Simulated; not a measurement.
# C₂H₇NOSn: single points with varied inputs, part 2 of 2

Gaussian basis; the settings change from run to run. The steps go on from the part before.

**6. r2SCANh/ANO-RCC-VTZP**

Set apart from the defaults: D3(BJ) with three-body dispersion, the search for lower states set to off.

Contents of in.yaml:

```yaml
crystal:
  periodic: [false, false, false]
  atoms:
    - {symbol: C, position_ang: [-0.801895, 0.680843, -0.281580]}
    - {symbol: N, position_ang: [0.262212, -0.158440, 0.192319]}
    - {symbol: C, position_ang: [0.962556, 0.422043, 1.308983]}
    - {symbol: Sn, position_ang: [0.854496, -1.974146, -0.519329]}
    - {symbol: O, position_ang: [-0.397807, -2.135310, -2.050147]}
    - {symbol: H, position_ang: [-1.519958, 0.910079, 0.519848]}
    - {symbol: H, position_ang: [-0.427858, 1.641906, -0.665197]}
    - {symbol: H, position_ang: [-1.362356, 0.199213, -1.085913]}
    - {symbol: H, position_ang: [1.423854, 1.386029, 1.047894]}
    - {symbol: H, position_ang: [1.761950, -0.241637, 1.654410]}
    - {symbol: H, position_ang: [0.291648, 0.604763, 2.161403]}
    - {symbol: H, position_ang: [-0.969841, -1.390345, -2.248690]}
basis:
  gaussian: {orbitals: ANO-RCC-VTZP}
hamiltonian: {xc: {name: r2SCANh}, dispersion: d3bjatm}
scf: {lower_state_search: off}
```

On the command line:

```
$ dft run in.yaml --threads 4 --pin off --events-out ev --progress --plain --max-ram 10444MiB
```

Standard output, cut to the lines that bear on the results:

```text
Functional definition: r2SCANh
  name "r2SCANh"
  cite "Bursch, Neugebauer, Ehlert & Grimme, J. Chem. Phys. 156, 134105 (2022) doi:10.1063/5.0086040"
  cite "Furness, Kaplan, Ning, Perdew & Sun, J. Phys. Chem. Lett. 11, 8208 (2020) doi:10.1021/acs.jpclett.0c02405"
  cite "Furness, Kaplan, Ning, Perdew & Sun, J. Phys. Chem. Lett. 11, 9248 (2020) doi:10.1021/acs.jpclett.0c03077"
  parent r2scan
[...]
1964 factors; their error is unknown
[...]
mean field -173799.52048971 eV, -6387.0145724509 hartree, gradient 2.6e-6 eV, S^2 0.000000; 0 other end points of the search recorded, 0 dependent functions left out
reference -173799.52051546 eV, -6387.0145733968 hartree; 42, 42 occupied and 244, 244 virtual orbitals, 1964 factors
Total energy: -173799.60331090 eV, -6387.0176160734 hartree
Relativity: scalar
Checks for a lower state left out: stability, starts, cluster_reference, orbital_swaps, neighbouring_geometries, increment
```

Wall time 14 s (4 threads of Arm Neoverse V1, shared host); peak memory 1 GiB.

**7. LC-wPBE/def2-SVPD**

This run has a grid of angular degree 23, relativity set to none.

in.yaml, as its differences from that of step 6:

```diff
@@ -16,4 +16,4 @@
 basis:
-  gaussian: {orbitals: ANO-RCC-VTZP}
-hamiltonian: {xc: {name: r2SCANh}, dispersion: d3bjatm}
-scf: {lower_state_search: off}
+  gaussian: {orbitals: def2-SVPD, final_grid: {core_spheres: 8, valence_spheres: 7, degree: 23}}
+hamiltonian: {xc: {name: LC-wPBE}, pseudopotentials: {relativity: none}}
+output: {forces: true}
```

Launched as before.

Standard output, cut to the lines that bear on the results:

```text
Functional definition: LC-wPBE
  name "LC-wPBE"
  cite "Vydrov & Scuseria, J. Chem. Phys. 125, 234109 (2006) doi:10.1063/1.2409292"
  cite "Heyd & Scuseria, J. Chem. Phys. 120, 7274 (2004) doi:10.1063/1.1668634"
  cite "Ernzerhof & Perdew, J. Chem. Phys. 109, 3313 (1998) doi:10.1063/1.476928"
  cite "Perdew, Burke & Ernzerhof, Phys. Rev. Lett. 77, 3865 (1996) doi:10.1103/PhysRevLett.77.3865"
  parent pbe
[...]
1499 factors; their error is unknown
718 factors; integrals over basis functions are off by at most 2.9e-5 eV
[...]
mean field -11550.84907679 eV, -424.4858741254 hartree, gradient 3.8e-5 eV, S^2 0.000000; 0 other end points of the search recorded, 0 dependent functions left out
[...]
reference -11550.84907680 eV, -424.4858741256 hartree; 28, 28 occupied and 143, 143 virtual orbitals, 1499 factors
Total energy: -11550.84907680 eV, -424.4858741256 hartree
[...]
Atom 2 at     0.962556     0.422043     1.308983 Å, force    -0.028032    -0.069075    -0.073767 eV/Å
Atom 3 at     0.854496    -1.974146    -0.519329 Å, force     0.322190    -0.001979     0.358816 eV/Å
Atom 4 at    -0.397807    -2.135310    -2.050147 Å, force    -0.216037     0.042347    -0.214447 eV/Å
Atom 5 at    -1.519958     0.910079     0.519848 Å, force    -0.096805     0.019197     0.098396 eV/Å
Atom 6 at    -0.427858     1.641906    -0.665197 Å, force     0.052985     0.122386    -0.057130 eV/Å
Atom 7 at    -1.362356     0.199213    -1.085913 Å, force    -0.095183    -0.063540    -0.130076 eV/Å
Atom 8 at     1.423854     1.386029     1.047894 Å, force     0.071011     0.124950    -0.042978 eV/Å
Atom 9 at     1.761950    -0.241637     1.654410 Å, force     0.138508    -0.093222     0.078072 eV/Å
Atom 10 at     0.291648     0.604763     2.161403 Å, force    -0.089808     0.011044     0.120420 eV/Å
Atom 11 at    -0.969841    -1.390345    -2.248690 Å, force    -0.092019     0.007247    -0.088765 eV/Å
Dipole moment:     0.061119     0.357528     0.305838 e Å
```

It took 2.5 s on 4 threads of Arm Neoverse V1, shared host; peak memory 0.34 GiB.

Largest force 0.482 eV/Å, dipole 2.28 D.

**8. rPW86-PBE/def2-SVPD**

Set apart from the defaults: atoms shaken by 0.15 Å, D3(BJ) with three-body dispersion, the search for lower states set to full.

Contents of in.yaml:

```yaml
crystal:
  periodic: [false, false, false]
  atoms:
    - {symbol: C, position_ang: [-0.631861, 0.846268, -0.363422]}
    - {symbol: N, position_ang: [0.184815, -0.151439, 0.173700]}
    - {symbol: C, position_ang: [0.950370, 0.378295, 1.242568]}
    - {symbol: Sn, position_ang: [0.840628, -2.109403, -0.415760]}
    - {symbol: O, position_ang: [-0.420512, -2.178279, -1.715207]}
    - {symbol: H, position_ang: [-1.221802, 0.810892, 0.830583]}
    - {symbol: H, position_ang: [-0.352416, 1.515345, -0.698090]}
    - {symbol: H, position_ang: [-1.397767, 0.118857, -1.214284]}
    - {symbol: H, position_ang: [1.461308, 1.362362, 0.889173]}
    - {symbol: H, position_ang: [1.748216, -0.453513, 1.778042]}
    - {symbol: H, position_ang: [0.355182, 0.675872, 2.090163]}
    - {symbol: H, position_ang: [-0.790158, -1.717407, -2.197229]}
basis:
  gaussian: {orbitals: def2-SVPD}
hamiltonian: {xc: {name: rPW86-PBE}, dispersion: d3bjatm}
scf: {lower_state_search: full}
output: {forces: true}
```

Same command.

Standard output, cut to the lines that bear on the results:

```text
Functional definition: rPW86-PBE
  name "rPW86-PBE"
  cite "Murray, Lee & Langreth, J. Chem. Theory Comput. 5, 2754 (2009) doi:10.1021/ct900365q"
  cite "Perdew, Burke & Ernzerhof, Phys. Rev. Lett. 77, 3865 (1996) doi:10.1103/PhysRevLett.77.3865"
  parent pbe
[...]
1499 factors; their error is unknown
[...]
mean field -11563.26337077 eV, -424.9420910145 hartree, gradient 3.7e-5 eV, S^2 0.000000; 1 other end points of the search recorded, 0 dependent functions left out
[...]
reference -11563.26349958 eV, -424.9420957480 hartree; 28, 28 occupied and 143, 143 virtual orbitals, 1499 factors
Total energy: -11563.55237769 eV, -424.9527118229 hartree
Atom 0 at    -0.631861     0.846268    -0.363422 Å, force   -14.292035   -25.402125    11.772662 eV/Å
Atom 1 at     0.184815    -0.151439     0.173700 Å, force     3.459054    -1.909652    -0.465827 eV/Å
Atom 2 at     0.950370     0.378295     1.242568 Å, force     3.423186    -0.547652     0.824163 eV/Å
Atom 3 at     0.840628    -2.109403    -0.415760 Å, force     3.845270     0.687521     4.425640 eV/Å
Atom 4 at    -0.420512    -2.178279    -1.715207 Å, force     6.626735   -14.247917     9.347504 eV/Å
Atom 5 at    -1.221802     0.810892     0.830583 Å, force    -0.200322     2.094902    -3.465104 eV/Å
Atom 6 at    -0.352416     1.515345    -0.698090 Å, force     9.138276    21.785465   -10.397514 eV/Å
Atom 7 at    -1.397767     0.118857    -1.214284 Å, force     1.640401     2.613745     2.128156 eV/Å
Atom 8 at     1.461308     1.362362     0.889173 Å, force     0.072756    -1.225150     0.767017 eV/Å
Atom 9 at     1.748216    -0.453513     1.778042 Å, force    -1.657984     2.102261    -1.683333 eV/Å
Atom 10 at     0.355182     0.675872     2.090163 Å, force    -1.029776     0.401973     0.972879 eV/Å
Atom 11 at    -0.790158    -1.717407    -2.197229 Å, force   -11.025561    13.646629   -14.226241 eV/Å
Dipole moment:     0.183357     0.137532    -0.019681 e Å
```

It took 8.5 s on 4 threads of Arm Neoverse V1, shared host; peak memory 0.34 GiB.

Largest force 31.434 eV/Å, dipole 1.10 D.

**9. CAM-B3LYP/def2-SVPD**

Options: D3(BJ) dispersion.

Contents of in.yaml:

```yaml
crystal:
  periodic: [false, false, false]
  atoms:
    - {symbol: C, position_ang: [-0.801895, 0.680843, -0.281580]}
    - {symbol: N, position_ang: [0.262212, -0.158440, 0.192319]}
    - {symbol: C, position_ang: [0.962556, 0.422043, 1.308983]}
    - {symbol: Sn, position_ang: [0.854496, -1.974146, -0.519329]}
    - {symbol: O, position_ang: [-0.397807, -2.135310, -2.050147]}
    - {symbol: H, position_ang: [-1.519958, 0.910079, 0.519848]}
    - {symbol: H, position_ang: [-0.427858, 1.641906, -0.665197]}
    - {symbol: H, position_ang: [-1.362356, 0.199213, -1.085913]}
    - {symbol: H, position_ang: [1.423854, 1.386029, 1.047894]}
    - {symbol: H, position_ang: [1.761950, -0.241637, 1.654410]}
    - {symbol: H, position_ang: [0.291648, 0.604763, 2.161403]}
    - {symbol: H, position_ang: [-0.969841, -1.390345, -2.248690]}
basis:
  gaussian: {orbitals: def2-SVPD}
hamiltonian: {xc: {name: CAM-B3LYP}, dispersion: d3bj}
output: {forces: true}
```

The command is unchanged.

Standard output, cut to the lines that bear on the results:

```text
Functional definition: CAM-B3LYP
  name "CAM-B3LYP"
  cite "Yanai, Tew & Handy, Chem. Phys. Lett. 393, 51 (2004) doi:10.1016/j.cplett.2004.06.011"
  cite "Iikura, Tsuneda, Yanai & Hirao, J. Chem. Phys. 115, 3540 (2001) doi:10.1063/1.1383587"
  cite "Becke, Phys. Rev. A 38, 3098 (1988) doi:10.1103/PhysRevA.38.3098"
  cite "Lee, Yang & Parr, Phys. Rev. B 37, 785 (1988) doi:10.1103/PhysRevB.37.785"
  cite "Vosko, Wilk & Nusair, Can. J. Phys. 58, 1200 (1980) doi:10.1139/p80-159"
[...]
  # Exact exchange under (alpha + beta erf(omega r))/r, Becke's under what is left of 1/r.
[...]
1800 factors; integrals over basis functions are off by at most 1.0e-3 eV
609 factors; integrals over basis functions are off by at most 1.8e-5 eV
[...]
mean field -11550.37862280 eV, -424.4685852601 hartree, gradient 5.1e-5 eV, S^2 0.000000; 0 other end points of the search recorded, 0 dependent functions left out
[...]
Atom 2 at     0.962556     0.422043     1.308983 Å, force     0.026796    -0.059769    -0.010577 eV/Å
Atom 3 at     0.854496    -1.974146    -0.519329 Å, force     0.568805    -0.305405     0.413483 eV/Å
Atom 4 at    -0.397807    -2.135310    -2.050147 Å, force    -0.321709    -0.027687    -0.382880 eV/Å
Atom 5 at    -1.519958     0.910079     0.519848 Å, force    -0.109856     0.032039     0.127231 eV/Å
Atom 6 at    -0.427858     1.641906    -0.665197 Å, force     0.066513     0.152040    -0.057242 eV/Å
Atom 7 at    -1.362356     0.199213    -1.085913 Å, force    -0.092730    -0.076341    -0.143284 eV/Å
Atom 8 at     1.423854     1.386029     1.047894 Å, force     0.070824     0.157312    -0.050086 eV/Å
Atom 9 at     1.761950    -0.241637     1.654410 Å, force     0.135210    -0.089635     0.075053 eV/Å
Atom 10 at     0.291648     0.604763     2.161403 Å, force    -0.113784     0.027429     0.133726 eV/Å
Atom 11 at    -0.969841    -1.390345    -2.248690 Å, force    -0.150476     0.070013    -0.112159 eV/Å
Dipole moment:     0.078152     0.354402     0.322626 e Å
```

Wall time 5.5 s (4 threads of Arm Neoverse V1, shared host); peak memory 0.66 GiB.

Largest force 0.767 eV/Å, dipole 2.33 D.

**10. All runs side by side**

| level | charge | multiplicity | geometry | functions | energy (eV) | time |
| --- | --- | --- | --- | --- | --- | --- |
| r2SCAN/x2c-TZVPPall | 0 | 1 | shaken | 282 | -173797.305 | 66 s |
| BHLYP/def2-mTZVPP | 0 | 1 | relaxed | 157 | -11554.150 | 4.5 s |
| r2SCAN0/def2-TZVP | 0 | 3 | shaken, point charge | 216 | -11550.607 | 36 s |
| revPBE0/def2-SVP | 0 | 1 | relaxed | 117 | -11551.322 | 2.2 s |
| r2SCANh/ANO-RCC-VTZP | 0 | 1 | relaxed | 286 | -173799.603 | 14 s |
| LC-wPBE/def2-SVPD | 0 | 1 | relaxed | 171 | -11550.849 | 2.5 s |
| rPW86-PBE/def2-SVPD | 0 | 1 | shaken | 171 | -11563.552 | 8.5 s |
| CAM-B3LYP/def2-SVPD | 0 | 1 | relaxed | 171 | -11550.611 | 5.5 s |

**11. Results**

This closing draws on all 2 parts.

| quantity | value |
| --- | --- |
| runs | 8 |
| quickest | revPBE0/def2-SVP, 2.2 s |
| slowest | r2SCAN/x2c-TZVPPall, 66 s |
| spread of total energies, same state and geometry | 162249.0 eV |
| dipole, same state and geometry | 2.21 to 2.33 D |

r2SCAN/x2c-TZVPPall took 30 times as long as revPBE0/def2-SVP. The jobs differ in tasks and options as well as level. Total energies at one charge and spin differ by 162249 eV between levels, so only differences within one level mean anything. Some of these runs are scalar-relativistic and others not, which shifts the totals of all-electron atoms past neon by eV; core potentials, where a basis has them, take the core out of the total altogether. At the PBE0-D4/def2-TZVP geometry and in the same state, runs without warnings or point charges leave forces up to 0.77 eV/Å (CAM-B3LYP/def2-SVPD), against 31.4 eV/Å where the atoms were moved. At that geometry and state the dipole changes by 5 % between the lowest and highest value.
